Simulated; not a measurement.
# AlHF2: one candidate of a structure search, part 2 of 3

The task: take a trial cell of AlHF2 to zero force and stress.

DFT PBE, scalar-relativistic, plane waves, PAW. Earlier steps stand in the parts before.

## 4. Coarse relaxation

Input file input.yaml:

```yaml
crystal:
  lattice:
    - [2.83647198, 0.0, 0.0]
    - [-1.41823599, 2.45645679, 0.0]
    - [0.0, 0.0, 12.24459249]
  atoms:
    - { symbol: Al, position: [0.66666667, 0.33333333, 0.25] }
    - { symbol: Al, position: [0.33333333, 0.66666667, 0.75] }
    - { symbol: H, position: [0.0, 0.0, 0.0] }
    - { symbol: H, position: [0.0, 0.0, 0.5] }
    - { symbol: F, position: [0.66666667, 0.33333333, 0.90941942] }
    - { symbol: F, position: [0.33333333, 0.66666667, 0.09058058] }
    - { symbol: F, position: [0.33333333, 0.66666667, 0.40941942] }
    - { symbol: F, position: [0.66666667, 0.33333333, 0.59058058] }
basis:
  ecutwfc: 420
kpoints:
  mp_grid: { grid: [6, 6, 2] }
hamiltonian:
  xc: pbe
scf:
  occupations: { method: gaussian, width: 0.1 }
  lower_state_search: "off"
output:
  forces: true
  stress: true
  eigenvalues: true
relax:
  adjacent_minimum: "off"
  f_tol: 0.04
  max_steps: 70
  cell: { stress_tol: 0.4 }
```

Launch:

```bash
$ dft run input.yaml --threads 1 --pin off --max-ram 2560MiB --backend cpu --events-out ev --progress --plain --runs-dir out
```

Standard output:

```text
Warning: RAYON_NUM_THREADS=1 ignored (pool sized by the plan → 1); use --threads N
Engine: dft, x86_64-unknown-linux-gnu
Pseudopotentials: kind: paw
Pseudopotential: Al, paw, valence charge 3, recommended cutoff 420 eV (normal), Al.paw
Pseudopotential: H, paw, valence charge 1, recommended cutoff 420 eV (normal), H.paw
Pseudopotential: F, paw, valence charge 7, recommended cutoff 420 eV (normal), F.paw
Functional definition: PBE
  parameter kappa = 0.804
  parameter beta = 0.06672455060314922
  exchange = pbe_x(kappa = kappa, mu = beta*pi^2/3)
  correlation = pbe_c(beta = beta)
Crystal: 8 atoms, lattice volume = 85.316 Å³
Basis set: ecut = 420 eV, 1649 PW (Γ), exchange–correlation on 40×40×180 points (8 copies of the dense FFT grid, shifted against one another)
Bands: 26, of which v1, the nominal top of the filled ones, is band 18 counted from 1 (17 counted from 0)
Symmetry: 24 space group operations
Space group: P63/mmc (ITA 194), of the structure as read, at distance tolerance 4.4e-5 Å
k-points: 14 of 72
Non-local potential: Al, projectors of the file, l = 0: 2, l = 1: 2, l = 2: 1
Non-local potential: H, projectors of the file, l = 0: 2, l = 1: 1
Non-local potential: F, projectors of the file, l = 0: 2, l = 1: 2, l = 2: 1
PAW form: soft (Blöchl's): semilocal exchange-correlation on the pseudo side does not see the compensation charge
PAW one-centre angular grid: Al, 110 points (default); XC on 64 Gauss nodes
PAW one-centre angular grid: H, 110 points (default); XC on 64 Gauss nodes
PAW one-centre angular grid: F, 110 points (default); XC on 64 Gauss nodes
Initial density: superposition of atomic densities (neutral atoms: chi_scale 0, normalization atom), corrected by the library's trained network
Initial wavefunctions: pseudopotential atomic-orbital guess
Functional: x = pbe(κ = 0.804, μ = 0.2195149727645171), c = pbe(β = 0.06672455060314922)
SCF iter   1: F=—  HF=-4334.840728 eV  |F-HF|=—  |Δ(HF+E_count)|=         —  Δρ=1.16e-2  dr2=1.10e-1  ethr=1.77e-3  ⟨swp⟩=7.1  Hψ=1896  notcnv=0  defer=5
preconditioner: auto → none  [insulator: Δε(μ)=0.154 eV  Ē_g=13.072 eV  σ=0.100 eV  W_gap=0.52  n_scr=8 (ndim 8)  ℏωp=24.1 eV  f_vac=0.000  D(μ)=1.65/eV (n_scr^D=6)  ε∞_Penn≈4.4]
SCF iter   2: F=—  HF=-4334.822961 eV  |F-HF|=—  |Δ(HF+E_count)|=   1.78e-2  Δρ=4.90e-3  dr2=1.44e-2  ethr=3.06e-4  ⟨swp⟩=2.0  Hψ=507  notcnv=0  defer=8
SCF iter   3: F=—  HF=-4334.824096 eV  |F-HF|=—  |Δ(HF+E_count)|=   1.14e-3  Δρ=1.63e-3  dr2=1.75e-3  ethr=3.99e-5  ⟨swp⟩=1.0  Hψ=322  notcnv=0  defer=8
SCF iter   4: F=—  HF=-4334.824271 eV  |F-HF|=—  |Δ(HF+E_count)|=   1.75e-4  Δρ=1.98e-4  dr2=1.26e-5  ethr=4.85e-6  ⟨swp⟩=2.1  Hψ=496  notcnv=0  defer=8
SCF iter   5: F=—  HF=-4334.824265 eV  |F-HF|=—  |Δ(HF+E_count)|=   5.56e-6  Δρ=3.30e-5  dr2=3.66e-7  ethr=3.49e-8  ⟨swp⟩=2.4  Hψ=561  notcnv=0  defer=8
SCF iter   6: F=-4334.824266 eV  HF=-4334.824266 eV  |F-HF|=3.05e-9  |Δ(HF+E_count)|=   3.19e-7  Δρ=6.62e-6  dr2=2.89e-8  ethr=2.78e-10  ⟨swp⟩=8.1  Hψ=1646  notcnv=0
SCF 1 converged in 6 iterations: F = -4334.824266 eV  dr2 = 2.89e-8
relax step   1: F+E_penalty+E_count = -4334.82426569 eV  Δ(F+E_penalty+E_count) = +0.000e0 eV  max|allowed force component| = 2.598e-1 eV/Å  Δτ_max = 0.0000 Å  P = -12.643 GPa  Ω = 85.316 Å³  (6 SCF iters, dr2 threshold 1.00e-7 eV, accepted)
Crystal: 8 atoms, lattice volume = 74.988 Å³
Basis set: ecut = 420 eV, 1461 PW (Γ), exchange–correlation on 40×40×180 points (8 copies of the dense FFT grid, shifted against one another)
Initial density: handed on by an earlier stage of this run
Initial wavefunctions: those handed on with the density
iter 1 solved again at ethr=1.43e-3 eV; its pass at ethr=3.10e-3 eV (dr2=5.15e-1 eV) is discarded
SCF iter   1: F=—  HF=-4335.661563 eV  |F-HF|=—  |Δ(HF+E_count)|=         —  Δρ=1.40e-2  dr2=5.16e-1  ethr=1.43e-3  ⟨swp⟩=1.2  Hψ=2015  notcnv=0
preconditioner: auto → none  [insulator: Δε(μ)=0.201 eV  Ē_g=13.714 eV  σ=0.100 eV  W_gap=0.61  n_scr=8 (ndim 8)  ℏωp=25.7 eV  f_vac=0.000  D(μ)=1.02/eV (n_scr^D=4)  ε∞_Penn≈4.5]
SCF iter   2: F=—  HF=-4335.510831 eV  |F-HF|=—  |Δ(HF+E_count)|=   1.51e-1  Δρ=4.82e-3  dr2=2.96e-2  ethr=1.43e-3  ⟨swp⟩=2.8  Hψ=583  notcnv=0
SCF iter   3: F=—  HF=-4335.502397 eV  |F-HF|=—  |Δ(HF+E_count)|=   8.43e-3  Δρ=1.48e-3  dr2=9.72e-4  ethr=8.22e-5  ⟨swp⟩=1.3  Hψ=482  notcnv=0  defer=3
SCF iter   4: F=—  HF=-4335.502428 eV  |F-HF|=—  |Δ(HF+E_count)|=   3.07e-5  Δρ=3.02e-4  dr2=4.04e-5  ethr=2.70e-6  ⟨swp⟩=2.6  Hψ=520  notcnv=0  defer=3
SCF iter   5: F=—  HF=-4335.502403 eV  |F-HF|=—  |Δ(HF+E_count)|=   2.45e-5  Δρ=5.00e-5  dr2=9.50e-7  ethr=1.12e-7  ⟨swp⟩=2.0  Hψ=510  notcnv=0  defer=3
SCF iter   6: F=-4335.502404 eV  HF=-4335.502404 eV  |F-HF|=1.12e-8  |Δ(HF+E_count)|=   4.47e-7  Δρ=1.44e-5  dr2=9.11e-8  ethr=2.22e-9  ⟨swp⟩=8.4  Hψ=1603  notcnv=0
SCF 2 converged in 6 iterations: F = -4335.502404 eV  dr2 = 9.11e-8
relax step   2: F+E_penalty+E_count = -4335.50240372 eV  Δ(F+E_penalty+E_count) = -6.781e-1 eV  max|allowed force component| = 1.670e-3 eV/Å  Δτ_max = 0.0576 Å  P = -5.031 GPa  Ω = 74.988 Å³  energy of the carried Pulay correction = +4.258e-2 eV  (6 SCF iters, dr2 threshold 8.00e-7 eV, accepted)
Crystal: 8 atoms, lattice volume = 68.903 Å³
Basis set: ecut = 420 eV, 1377 PW (Γ), exchange–correlation on 40×40×180 points (8 copies of the dense FFT grid, shifted against one another)
iter 1 solved again at ethr=7.27e-4 eV; its pass at ethr=3.10e-3 eV (dr2=2.62e-1 eV) is discarded
SCF iter   1: F=—  HF=-4335.653910 eV  |F-HF|=—  |Δ(HF+E_count)|=         —  Δρ=1.02e-2  dr2=2.62e-1  ethr=7.27e-4  ⟨swp⟩=1.1  Hψ=1988  notcnv=0
preconditioner: auto → none  [insulator: Δε(μ)=0.259 eV  Ē_g=14.439 eV  σ=0.100 eV  W_gap=0.51  n_scr=8 (ndim 8)  ℏωp=26.8 eV  f_vac=0.000  D(μ)=0.77/eV (n_scr^D=4)  ε∞_Penn≈4.5]
SCF iter   2: F=—  HF=-4335.576302 eV  |F-HF|=—  |Δ(HF+E_count)|=   7.76e-2  Δρ=3.41e-3  dr2=2.24e-2  ethr=7.27e-4  ⟨swp⟩=2.4  Hψ=545  notcnv=0
SCF iter   3: F=—  HF=-4335.568225 eV  |F-HF|=—  |Δ(HF+E_count)|=   8.08e-3  Δρ=9.73e-4  dr2=6.39e-4  ethr=6.22e-5  ⟨swp⟩=1.4  Hψ=485  notcnv=0
SCF iter   4: F=—  HF=-4335.568075 eV  |F-HF|=—  |Δ(HF+E_count)|=   1.50e-4  Δρ=2.05e-4  dr2=1.27e-5  ethr=1.77e-6  ⟨swp⟩=2.4  Hψ=506  notcnv=0
iter 5 did not close the SCF: its close was put off for the readings that it lacked (scf_convergence_deferred on its scf_iter line)
SCF iter   5: F=-4335.568083 eV  HF=-4335.568084 eV  |F-HF|=2.62e-7  |Δ(HF+E_count)|=   8.62e-6  Δρ=3.96e-5  dr2=6.49e-7  ethr=3.53e-8  ⟨swp⟩=2.1  Hψ=534  notcnv=0
SCF iter   6: F=-4335.568084 eV  HF=-4335.568084 eV  |F-HF|=5.21e-9  |Δ(HF+E_count)|=   1.75e-8  Δρ=6.63e-6  dr2=2.48e-8  ethr=1.80e-9  ⟨swp⟩=6.5  Hψ=1571  notcnv=0
SCF 3 converged in 6 iterations: F = -4335.568084 eV  dr2 = 2.48e-8
relax step   3: F+E_penalty+E_count = -4335.56808363 eV  Δ(F+E_penalty+E_count) = -6.568e-2 eV  max|allowed force component| = 5.415e-2 eV/Å  Δτ_max = 0.0021 Å  P = +2.940 GPa  Ω = 68.903 Å³  energy of the carried Pulay correction = +7.035e-2 eV  (6 SCF iters, dr2 threshold 8.00e-7 eV, accepted)
[... 12 lines left out ...]
relax step   4: F+E_penalty+E_count = -4335.58954767 eV  Δ(F+E_penalty+E_count) = -2.146e-2 eV  max|allowed force component| = 4.138e-2 eV/Å  Δτ_max = 0.0063 Å  P = -0.075 GPa  Ω = 70.929 Å³  energy of the carried Pulay correction = +6.086e-2 eV  (6 SCF iters, dr2 threshold 8.00e-7 eV, accepted)
[... 12 lines left out ...]
relax step   5: F+E_penalty+E_count = -4335.59144631 eV  Δ(F+E_penalty+E_count) = -1.899e-3 eV  max|allowed force component| = 1.894e-2 eV/Å  Δτ_max = 0.0055 Å  P = -0.001 GPa  Ω = 70.860 Å³  energy of the carried Pulay correction = +6.118e-2 eV  (6 SCF iters, dr2 threshold 8.00e-7 eV, accepted)
[... 12 lines left out ...]
relax step   6: F+E_penalty+E_count = -4335.57083731 eV  Δ(F+E_penalty+E_count) = +2.061e-2 eV  max|allowed force component| = 1.932e-2 eV/Å  Δτ_max = 0.0000 Å  P = -0.715 GPa  Ω = 70.860 Å³  stress off target by 7.42e-1 GPa  SCF on the basis re-selected at this cell (its energy is not comparable with the rows above)  (6 SCF iters)
[... 13 lines left out ...]
relax step   7: F+E_penalty+E_count = -4335.57457793 eV  Δ(F+E_penalty+E_count) = -3.741e-3 eV  max|allowed force component| = 1.987e-3 eV/Å  Δτ_max = 0.0024 Å  P = +0.155 GPa  Ω = 70.291 Å³  energy of the carried Pulay correction = +2.624e-3 eV  (6 SCF iters, dr2 threshold 8.00e-7 eV, accepted)
iter 1 solved again at ethr=1.31e-7 eV; its pass at ethr=3.10e-3 eV (dr2=4.73e-5 eV) is discarded
SCF iter   1: F=—  HF=-4335.571898 eV  |F-HF|=—  |Δ(HF+E_count)|=         —  Δρ=9.76e-5  dr2=9.62e-7  ethr=1.31e-7  ⟨swp⟩=2.5  Hψ=2659  notcnv=0
preconditioner: auto → none  [metal: Δε(μ)=0.012 eV  Ē_g=14.548 eV  σ=0.100 eV  W_gap=0.07  n_scr=8 (ndim 8)  ℏωp=26.6 eV  f_vac=0.000  D(μ)=1.07/eV (n_scr^D=6)]
SCF iter   2: F=—  HF=-4335.571804 eV  |F-HF|=—  |Δ(HF+E_count)|=   9.41e-5  Δρ=4.01e-5  dr2=1.44e-7  ethr=2.67e-9  ⟨swp⟩=2.0  Hψ=576  notcnv=0
SCF iter   3: F=—  HF=-4335.571804 eV  |F-HF|=—  |Δ(HF+E_count)|=   2.34e-7  Δρ=7.82e-6  dr2=6.55e-9  ethr=4.00e-10  ⟨swp⟩=2.1  Hψ=611  notcnv=0
iter 4 did not close the SCF: its close was put off for the readings that it lacked (scf_convergence_deferred on its scf_iter line)
SCF iter   4: F=-4335.571804 eV  HF=-4335.571804 eV  |F-HF|=2.27e-11  |Δ(HF+E_count)|=   1.24e-8  Δρ=6.72e-7  dr2=2.24e-10  ethr=1.82e-11  ⟨swp⟩=2.1  Hψ=565  notcnv=0
iter 5 did not close the SCF: its close was put off for the readings that it lacked (scf_convergence_deferred on its scf_iter line)
SCF iter   5: F=-4335.571804 eV  HF=-4335.571804 eV  |F-HF|=2.73e-12  |Δ(HF+E_count)|=  7.46e-11  Δρ=2.58e-7  dr2=3.18e-11  ethr=1.00e-12  ⟨swp⟩=2.0  Hψ=559  notcnv=0
SCF iter   6: F=-4335.571804 eV  HF=-4335.571804 eV  |F-HF|=9.09e-13  |Δ(HF+E_count)|=  1.00e-11  Δρ=3.28e-8  dr2=5.66e-13  ethr=1.00e-12  ⟨swp⟩=1.0  Hψ=784  notcnv=0
SCF 8 converged in 6 iterations: F = -4335.571804 eV  dr2 = 5.66e-13
relax step   8: F+E_penalty+E_count = -4335.57180397 eV  Δ(F+E_penalty+E_count) = +2.774e-3 eV  max|allowed force component| = 2.157e-3 eV/Å  Δτ_max = 0.0000 Å  P = +0.095 GPa  Ω = 70.291 Å³  stress off target by 1.11e-1 GPa  SCF on the basis re-selected at this cell (its energy is not comparable with the rows above)  (6 SCF iters)
basis re-selected at this cell: Δ(F+E_penalty+E_count) = +2.774e-3 eV, ΔP = -0.060 GPa vs the last step (what re-selecting the basis moved, of the pressure what is left beyond the Pulay correction that the steps carried, after the strain that the cell walked since its last selection, with what the two solves' SCF thresholds leave and, on support functions, any second-order correction that the steps lacked; it is no measure of the basis error at this ecutwfc). This SCF's stress stands 1.11e-1 GPa from its target on what of the cell is left free (relax.cell.stress_tol is 4.00e-1 GPa) and its largest allowed force component is 2.16e-3 eV/Å (relax.f_tol is 4.00e-2 eV/Å): within both
SCF converged after 6 iterations
Free energy (F): -4335.571804 eV
Harris-Foulkes:  -4335.571804 eV  (|F-HF|=9.09e-13)
Internal energy: -4335.566467 eV  (E = F + TS)
E sigma→0 (E₀):  -4335.569136 eV
Entropy (-TS):   -0.005337 eV (-0.667 meV/atom)
Fermi energy:    6.692270 eV
--- Per-component energies (eV) ---
  E_band       = -96.418195
  E_kinetic    = 886.859009
  E_local      = -2570.117983  (includes V_loc(G=0)·N_el)
  E_nonlocal   = 315.924792
  E_hartree    = 1013.160401
  E_xc         = -412.861312
  E_vxc        = -485.696771  (∫ρ·V_xc dr)
  E_paw        = -1735.180049  (= ΣΔE_a)
  E_vpaw       = -269.715227  (= ΣTr[D̂ρ^β])
  E_aug_tail   = 0.007165  (compensation charges beyond the density's cutoff)
  E_ewald      = -1833.358491
  E_smearing   = -0.005337  (= −TS)
  E_closure    = -0.000000  (closes the sum)
  Σ components = -4335.571804   (vs F -4335.571804, Δ=0.00e0)
--- Forces (eV/Å), atoms counted from 1 ---
  atom   1  Al    -0.00000000     0.00000000    -0.00000000
  atom   2  Al     0.00000000    -0.00000000     0.00000000
  atom   3  H      0.00000000     0.00000000     0.00000000
  atom   4  H     -0.00000000    -0.00000000    -0.00000000
  atom   5  F     -0.00000000     0.00000000     0.00215700
  atom   6  F      0.00000000    -0.00000000    -0.00215700
  atom   7  F     -0.00000000    -0.00000000     0.00215700
  atom   8  F      0.00000000     0.00000000    -0.00215700
  max |Σ_I F_I| component: 5.44e-17 eV/Å
--- Stress (GPa, compression-positive) ---
        0.087565      -0.000000      -0.000000
       -0.000000       0.087565      -0.000000
       -0.000000      -0.000000       0.111095
  P = ⅓ Tr σ = 0.0954 GPa (0.954 kbar)
--- Band table (eV; the first three rows and the last of 14) ---
  k-point 0: bands = ["-18.0736", "-18.0351", "-17.1887", "-17.1376", "-3.3480", "-2.4808", "-1.3573", "1.2938", "1.4255", "2.7880", "2.7880", "2.8006", "2.8006", "3.0408", "3.0408", "3.0546", "3.0546", "4.2096", "6.6981", "8.6316", "10.5154", "12.0651", "15.9147", "18.1704", "20.4202", "21.3306"]
  k-point 1: bands = ["-18.0549", "-18.0549", "-17.1626", "-17.1626", "-3.0349", "-3.0349", "-0.3309", "-0.3309", "2.7941", "2.7941", "2.7941", "2.7941", "3.0477", "3.0477", "3.0477", "3.0477", "3.1275", "3.1275", "7.6577", "7.6577", "11.3634", "11.3634", "16.8382", "16.8382", "21.3527", "21.3527"]
  k-point 2: bands = ["-17.8369", "-17.8031", "-17.0500", "-17.0068", "-2.7298", "-1.9870", "-1.0572", "0.6176", "1.0210", "1.7752", "2.1621", "2.4299", "2.5622", "2.5761", "2.9570", "2.9727", "3.3392", "4.2399", "8.0004", "8.9468", "11.0210", "11.8356", "15.5437", "15.7126", "17.2150", "18.1608"]
  k-point 13: bands = ["-16.7232", "-16.7232", "-16.7081", "-16.7081", "-1.0193", "-1.0193", "0.1450", "0.1450", "0.1976", "0.1976", "1.0782", "1.0782", "1.5248", "1.5248", "1.9162", "1.9162", "6.5920", "6.5920", "8.2444", "8.2444", "9.4333", "9.4333", "9.5812", "9.5812", "14.8668", "14.8668"]
--- Relaxed structure (6 steps of the walk, 6 accepted, 2 SCFs on fresh bases) ---
  F+E_penalty+E_count = -4335.57180397 eV   max|allowed force component| = 2.157e-3 eV/Å   (the final SCF, on the basis selected at the relaxed cell)
  cell:  # Å, volume = 70.2905 Å³
    - [2.6588708961211682, -1.9854622992205206e-33, 6.560271716444829e-18]
    - [-1.3294354480605841, 2.3026497414240272, -3.280135858222415e-18]
    - [2.8319635937674697e-17, -1.0713651033111244e-33, 11.480784125322499]
  atoms:
    - { symbol: Al, position: [0.6666666666666666, 0.3333333333333333, 0.24999999999999997] }
    - { symbol: Al, position: [0.3333333333333333, 0.6666666666666666, 0.7499999999999999] }
    - { symbol: H, position: [1.5604651321960064e-34, 8.18737164608904e-35, -1.4167261812865827e-19] }
    - { symbol: H, position: [0.0, 6.717319879210211e-35, 0.49999999999999994] }
    - { symbol: F, position: [0.6666666666666666, 0.3333333333333333, 0.9145556420013522] }
    - { symbol: F, position: [0.3333333333333333, 0.6666666666666666, 0.08544435799864758] }
    - { symbol: F, position: [0.3333333333333333, 0.6666666666666666, 0.41455564200135236] }
    - { symbol: F, position: [0.6666666666666666, 0.3333333333333333, 0.5854443579986475] }
```

Run time: 10 s. Hardware: 1 thread of Intel Xeon Platinum 8488C (Sapphire Rapids), shared host; peak memory 0.41 GiB.

The steps of the relaxation:

| step | energy from step 1 (eV/cell) | largest force component (eV/Å) | pressure (GPa) | volume (Å³) |
| --- | --- | --- | --- | --- |
| 1 | 0.0000 | 0.2598 | -12.64 | 85.32 |
| 2 | -0.6781 | 0.0017 | -5.03 | 74.99 |
| 3 | -0.7438 | 0.0541 | 2.94 | 68.90 |
| 4 | -0.7653 | 0.0414 | -0.08 | 70.93 |
| 5 | -0.7672 | 0.0189 | 0.00 | 70.86 |
| 6 | -0.7466 | 0.0193 | -0.71 | 70.86 |
| 7 | -0.7503 | 0.0020 | 0.16 | 70.29 |
| 8 | -0.7475 | 0.0022 | 0.10 | 70.29 |

Step 1 is the start. Steps 6, 8 each repeat the geometry before them on a plane-wave basis chosen anew, so the energy can jump there without any move.

|  | before | after | change |
| --- | --- | --- | --- |
| a (Å) | 2.836 | 2.659 | -6.3 % |
| b (Å) | 2.836 | 2.659 | -6.3 % |
| c (Å) | 12.245 | 11.481 | -6.2 % |
| volume (Å³/atom) | 10.66 | 8.79 | -17.6 % |
| shortest distance (Å) | 1.978 | 1.822 | -7.9 % |
| space group (0.01 Å) | P6_3/mmc | P6_3/mmc | same |

Forces and stress were held to the start's 24 operations: a distortion of lower symmetry was not tested.

## 5. Spin check on a coarse mesh

Input file input.yaml:

```yaml
crystal:
  lattice:
    - [2.6588708961, 0.0, 0.0]
    - [-1.3294354481, 2.3026497414, 0.0]
    - [0.0, 0.0, 11.4807841253]
  atoms:
    - { symbol: Al, position: [0.6666666667, 0.3333333333, 0.25] }
    - { symbol: Al, position: [0.3333333333, 0.6666666667, 0.75] }
    - { symbol: H, position: [0.0, 0.0, 0.0] }
    - { symbol: H, position: [0.0, 0.0, 0.5] }
    - { symbol: F, position: [0.6666666667, 0.3333333333, 0.914555642], spin: 1.0 }
    - { symbol: F, position: [0.3333333333, 0.6666666667, 0.085444358], spin: 1.0 }
    - { symbol: F, position: [0.3333333333, 0.6666666667, 0.414555642], spin: 1.0 }
    - { symbol: F, position: [0.6666666667, 0.3333333333, 0.585444358], spin: 1.0 }
basis:
  ecutwfc: 420
kpoints:
  mp_grid: { grid: [6, 6, 2] }
hamiltonian:
  xc: pbe
scf:
  occupations: { method: gaussian, width: 0.1 }
  lower_state_search: "off"
output:
  forces: true
  stress: true
  eigenvalues: true
  populations: true
magnetization:
  spin_polarized: true
```

Launch:

```bash
$ dft run input.yaml --threads 1 --pin off --max-ram 2560MiB --backend cpu --events-out ev --progress --plain --runs-dir out
```

Standard output, cut to the lines that bear on the results:

```text
[...]
SCF converged after 17 iterations
Magnetization: -0.0000 μB (18.0000 up, 18.0000 down)
Absolute magnetization: 0.0000 μB (∫|ρ↑−ρ↓|, with the PAW one-centre terms)
Spin contamination: 0.0000 ħ² per cell (⟨S²⟩ above its minimum at these occupations)
[...]
Free energy (F): -4335.571804 eV
[...]
E sigma→0 (E₀):  -4335.569136 eV
Entropy (-TS):   -0.005337 eV (-0.667 meV/atom)
Fermi energy:    6.692270 eV
[...]
--- Band table (eV; the first three rows and the last of 28) ---
[... band rows left out ...]
[...]
--- Löwdin populations: 8 sites ---
  site symbol       q [e]    m [muB]
     0     Al      2.4296    -0.0000
     1     Al      2.4296    -0.0000
     2      H      0.5453    -0.0000
     3      H      0.5453    -0.0000
     4      F      7.4495    -0.0000
     5      F      7.4495    -0.0000
     6      F      7.4495    -0.0000
     7      F      7.4495    -0.0000
  spilling = 0.007001 (of n_electrons = 36.000000)
```

Run time: 4 s. Hardware: 1 thread of Intel Xeon Platinum 8488C (Sapphire Rapids), shared host; peak memory 0.38 GiB.

Per atom:

```csv
atom,Löwdin electrons
Al1,2.43
Al2,2.43
H3,0.55
H4,0.55
F5,7.45
F6,7.45
F7,7.45
F8,7.45
```

The Löwdin counts miss 0.25 of the 36 electrons, which the atomic orbitals do not span, so they are no charges.

The same cell is solved with trial moments on F. The largest site moment that stays is 0.00 μB and the cell's total 0.00 μB. The workflow keeps spin only above 0.25 μB on a site, so the next run goes without spin.

[end of part 2 of 3]
